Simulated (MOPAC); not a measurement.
# PM6 run of SiF4 (SMILES F[Si](F)(F)F)

What is the adiabatic ionisation energy of SiF4 at PM6? 

Program for the calculation: MOPAC 23.2.5.

5 further runs of the same task are left out: 5 set aside as unsound or not needed.

**What was measured.**

NIST-JANAF tables quotes, for the gas at 298.15 K: heat of formation -386 kcal/mol.

The runs below are set against these values where they give the same quantity.

## 1. The structure to begin with

SiF4: 5 atoms, total charge 0, spin state singlet. As SMILES, `F[Si](F)(F)F`. All atoms were displaced at random from a relaxed shape. The run starts from this shape.

Bond lengths: F1–Si2 1.575 Å, Si2–F3 1.575 Å, Si2–F4 1.562 Å, Si2–F5 1.549 Å. Angles: F1–Si2–F3 107.8°, F1–Si2–F4 108.8°, F1–Si2–F5 109.2°, F3–Si2–F4 110.3°, F3–Si2–F5 109.6°, F4–Si2–F5 111.0°.

## 2. A structure relaxation at PM6

File calc.mop:

```
PM6 GRADIENTS DISP BONDS CYCLES=300 EF GNORM=0.05 THREADS=1 AUX(PRECISION=6)
F4Si

F      0.145899 1    -0.793039 1     1.331605 1
Si     0.013905 1     0.002976 1    -0.021206 1
F     -1.039776 1     1.152752 1     0.196181 1
F     -0.475622 1    -0.976925 1    -1.134705 1
F      1.387845 1     0.618196 1    -0.387162 1
```

The run is started by

```
mopac calc.mop
```

calc.out:

```text
MOPAC v23.2.5
PM6 CALCULATION RESULTS
[...]
 *  GNORM      - EXIT WHEN GRADIENT NORM DROPS BELOW 0.050
[...]
           Empirical Formula: F4 Si  =     5 atoms
      MOLECULAR POINT GROUP   :   C1
[...]
 CYCLE:     1 TIME:   0.004 TIME LEFT:  2.00D  GRAD.:    25.289 HEAT: -374.7775
[...]
 CYCLE:    14 TIME:   0.004 TIME LEFT:  2.00D  GRAD.:     0.033 HEAT: -375.1610
[...]
     SCF FIELD WAS ACHIEVED
[...]
                              SUM =       -375.16098 KCAL/MOL = FINAL HEAT OF FORMATION
          TOTAL ENERGY            =      -1965.30395 EV
          ELECTRONIC ENERGY       =      -4161.37278 EV
          CORE-CORE REPULSION     =       2196.06883 EV
          COSMO AREA              =         95.23 SQUARE ANGSTROMS
          COSMO VOLUME            =         81.55 CUBIC ANGSTROMS
          GRADIENT NORM           =          0.03286          =       0.01470 PER ATOM
          IONIZATION POTENTIAL    =         15.355573 EV
          HOMO LUMO ENERGIES (EV) =        -15.356  0.175
          NO. OF FILLED LEVELS    =         16
          MOLECULAR WEIGHT        =        104.0791         POINT GROUP:  Td
[...]
                             CARTESIAN COORDINATES
   1    F        0.149676213    -0.790280609     1.323419207
   2   Si        0.006814573     0.000852751    -0.003861380
   3    F       -1.031852205     1.138712184     0.181857388
   4    F       -0.470324584    -0.956387617    -1.128107360
   5    F        1.379467524     0.611521609    -0.392338816
           Empirical Formula: F4 Si  =     5 atoms
      MOLECULAR POINT GROUP   :   Td
[...]
              NET ATOMIC CHARGES AND DIPOLE CONTRIBUTIONS
  ATOM NO.   TYPE          CHARGE      No. of ELECS.   s-Pop       p-Pop       d-Pop
    1          F          -0.226339        7.2263     1.92785     5.29849
    2         Si           0.905379        3.0946     0.73343     0.80257     1.55863
    3          F          -0.226347        7.2263     1.92786     5.29849
    4          F          -0.226334        7.2263     1.92785     5.29849
    5          F          -0.226360        7.2264     1.92785     5.29851
 DIPOLE           X         Y         Z       TOTAL
 POINT-CHG.     0.000    -0.000    -0.000     0.000
 HYBRID         0.000    -0.000    -0.000     0.000
 SUM            0.000    -0.000    -0.000     0.001
[...]
 * JOB ENDED NORMALLY *
[...]
```

Wall time 0.1 s (1 thread of AMD EPYC 7R13 (Zen 3), shared host).

Steps, from the record of the run:

```tsv
step	energy from the first frame kept (eV)	largest force (eV/Å)
0	0.0000	0.7504
1	0.0000	1.0288
2	-0.0081	0.5556
3	-0.0134	0.4293
4	-0.0155	0.2119
5	-0.0163	0.0761
6	-0.0165	0.0256
7	-0.0166	0.0187
8	-0.0166	0.0121
9	-0.0166	0.0054
10	-0.0166	0.0048
11	-0.0166	0.0037
12	-0.0166	0.0015
13	-0.0166	0.0008
```

After the run. Bond lengths: F1–Si2 1.552 Å, Si2–F3 1.552 Å, Si2–F4 1.552 Å, Si2–F5 1.552 Å. Angles: F1–Si2–F3 109.5°, F1–Si2–F4 109.5°, F1–Si2–F5 109.5°, F3–Si2–F4 109.5°, F3–Si2–F5 109.5°, F4–Si2–F5 109.5°.

## 3. The doublet cation: a geometry optimisation at PM6

File input.mop:

```
PM6 CHARGE=1 UHF DOUBLET CYCLES=300 GNORM=0.05 DISP AUX(PRECISION=6) THREADS=1
PM6 optimise

F 0.149676 1 -0.790281 1 1.323419 1
Si 0.006815 1 0.000853 1 -0.003861 1
F -1.031852 1 1.138712 1 0.181857 1
F -0.470325 1 -0.956388 1 -1.128107 1
F 1.379468 1 0.611522 1 -0.392339 1
```

The run is started by

```
mopac input.mop
```

input.out:

```text
MOPAC v23.2.5
PM6 CALCULATION RESULTS
[...]
 *  GNORM      - EXIT WHEN GRADIENT NORM DROPS BELOW 0.050
[...]
           Empirical Formula: F4 Si  =     5 atoms
      MOLECULAR POINT GROUP   :   Td
[...]
 CYCLE:     1 TIME:   0.012 TIME LEFT:  2.00D  GRAD.:   165.053 HEAT: -32.67644
[...]
 CYCLE:    17 TIME:   0.004 TIME LEFT:  2.00D  GRAD.:     0.042 HEAT: -50.81153
[...]
     SCF FIELD WAS ACHIEVED
[...]
                              SUM =        -50.81154 KCAL/MOL = FINAL HEAT OF FORMATION
          TOTAL ENERGY            =      -1951.23883 EV
          ELECTRONIC ENERGY       =      -4101.31797 EV
          CORE-CORE REPULSION     =       2150.07914 EV
          COSMO AREA              =         97.87 SQUARE ANGSTROMS
          COSMO VOLUME            =         83.93 CUBIC ANGSTROMS
          GRADIENT NORM           =          0.04158          =       0.01859 PER ATOM
          IONIZATION POTENTIAL    =         20.332055 EV
          ALPHA SOMO LUMO (EV)    =        -20.332 -6.817
          BETA  SOMO LUMO (EV)    =        -20.794-12.211
          NO. OF ALPHA ELECTRONS  =         16
          NO. OF BETA  ELECTRONS  =         15
          MOLECULAR WEIGHT        =        104.0791         POINT GROUP:  C1
[...]
                             CARTESIAN COORDINATES
   1    F        0.167087725    -0.860054069     1.461438308
   2   Si       -0.005037564     0.060822477    -0.108664148
   3    F       -1.040965681     1.140364377     0.184109638
   4    F       -0.473967706    -0.958033743    -1.140937053
   5    F        1.389223688     0.608374115    -0.392355233
           Empirical Formula: F4 Si  =     5 atoms
      MOLECULAR POINT GROUP   :   C1
[...]
              NET ATOMIC CHARGES AND DIPOLE CONTRIBUTIONS
  ATOM NO.   TYPE          CHARGE      No. of ELECS.   s-Pop       p-Pop       d-Pop
    1          F           0.266580        6.7334     1.97164     4.76178
    2         Si           1.303987        2.6960     0.65813     0.70676     1.33112
    3          F          -0.189565        7.1896     1.92449     5.26508
    4          F          -0.191699        7.1917     1.92441     5.26729
    5          F          -0.189302        7.1893     1.92449     5.26481
 DIPOLE           X         Y         Z       TOTAL
 POINT-CHG.     0.274    -1.448     2.473     2.878
 HYBRID         0.052    -0.284     0.478     0.559
 SUM            0.326    -1.732     2.951     3.437
[...]
                    (S**2)  =    0.752444
[...]
 * JOB ENDED NORMALLY *
[...]
```

It took 0.12 s on 1 thread of AMD EPYC 7R13 (Zen 3), shared host.

Steps, from the record of the run:

```tsv
step	energy from the first frame kept (eV)	largest force (eV/Å)
0	0.0000	5.5858
1	-0.7423	1.1596
2	-0.7772	0.6344
3	-0.7852	0.1481
4	-0.7859	0.0393
5	-0.7860	0.0368
6	-0.7863	0.0244
7	-0.7863	0.0096
8	-0.7864	0.0104
9	-0.7864	0.0162
10	-0.7864	0.0153
11	-0.7864	0.0067
12	-0.7864	0.0048
13	-0.7864	0.0031
14	-0.7864	0.0014
15	-0.7864	0.0101
16	-0.7864	0.0010
```

After the run. Bond lengths: F1–Si2 1.828 Å, Si2–F3 1.525 Å, Si2–F4 1.524 Å, Si2–F5 1.525 Å. Angles: F1–Si2–F3 104.8°, F1–Si2–F4 105.9°, F1–Si2–F5 104.7°, F3–Si2–F4 113.2°, F3–Si2–F5 113.8°, F4–Si2–F5 113.3°.

## 4. What came out

At PM6:

```
                                                               quantity            value
                                    run 1, PM6: total energy at the end     -72.22359 Eh
                                              run 1, PM6: dipole moment           0.00 D
                                                run 1, PM6: HOMO energy        -15.36 eV
                                                run 1, PM6: LUMO energy          0.17 eV
                                              run 1, PM6: HOMO–LUMO gap         15.53 eV
                                          run 1, PM6: heat of formation  -375.2 kcal/mol
                                doublet cation: total energy at the end     -71.70670 Eh
                             doublet cation: HOMO energy (over α and β)        -20.33 eV
                                      doublet cation: heat of formation   -50.8 kcal/mol
                                                   doublet cation: ⟨S²⟩            0.752
adiabatic ionisation energy (to the doublet cation, no zero-point term)        14.065 eV
```

**Reading.** The adiabatic ionisation energy (to the doublet cation, no zero-point term) is 14.07 eV (1357 kJ/mol). The optimisation (run 1, PM6) took 13 steps and changed the energy by -0.017 eV. The measured heat of formation at 298 K is -386.0 kcal/mol (NIST-JANAF tables); the method is off by +10.8 kcal/mol. The optimisation (doublet cation) took 16 steps and changed the energy by -0.786 eV.
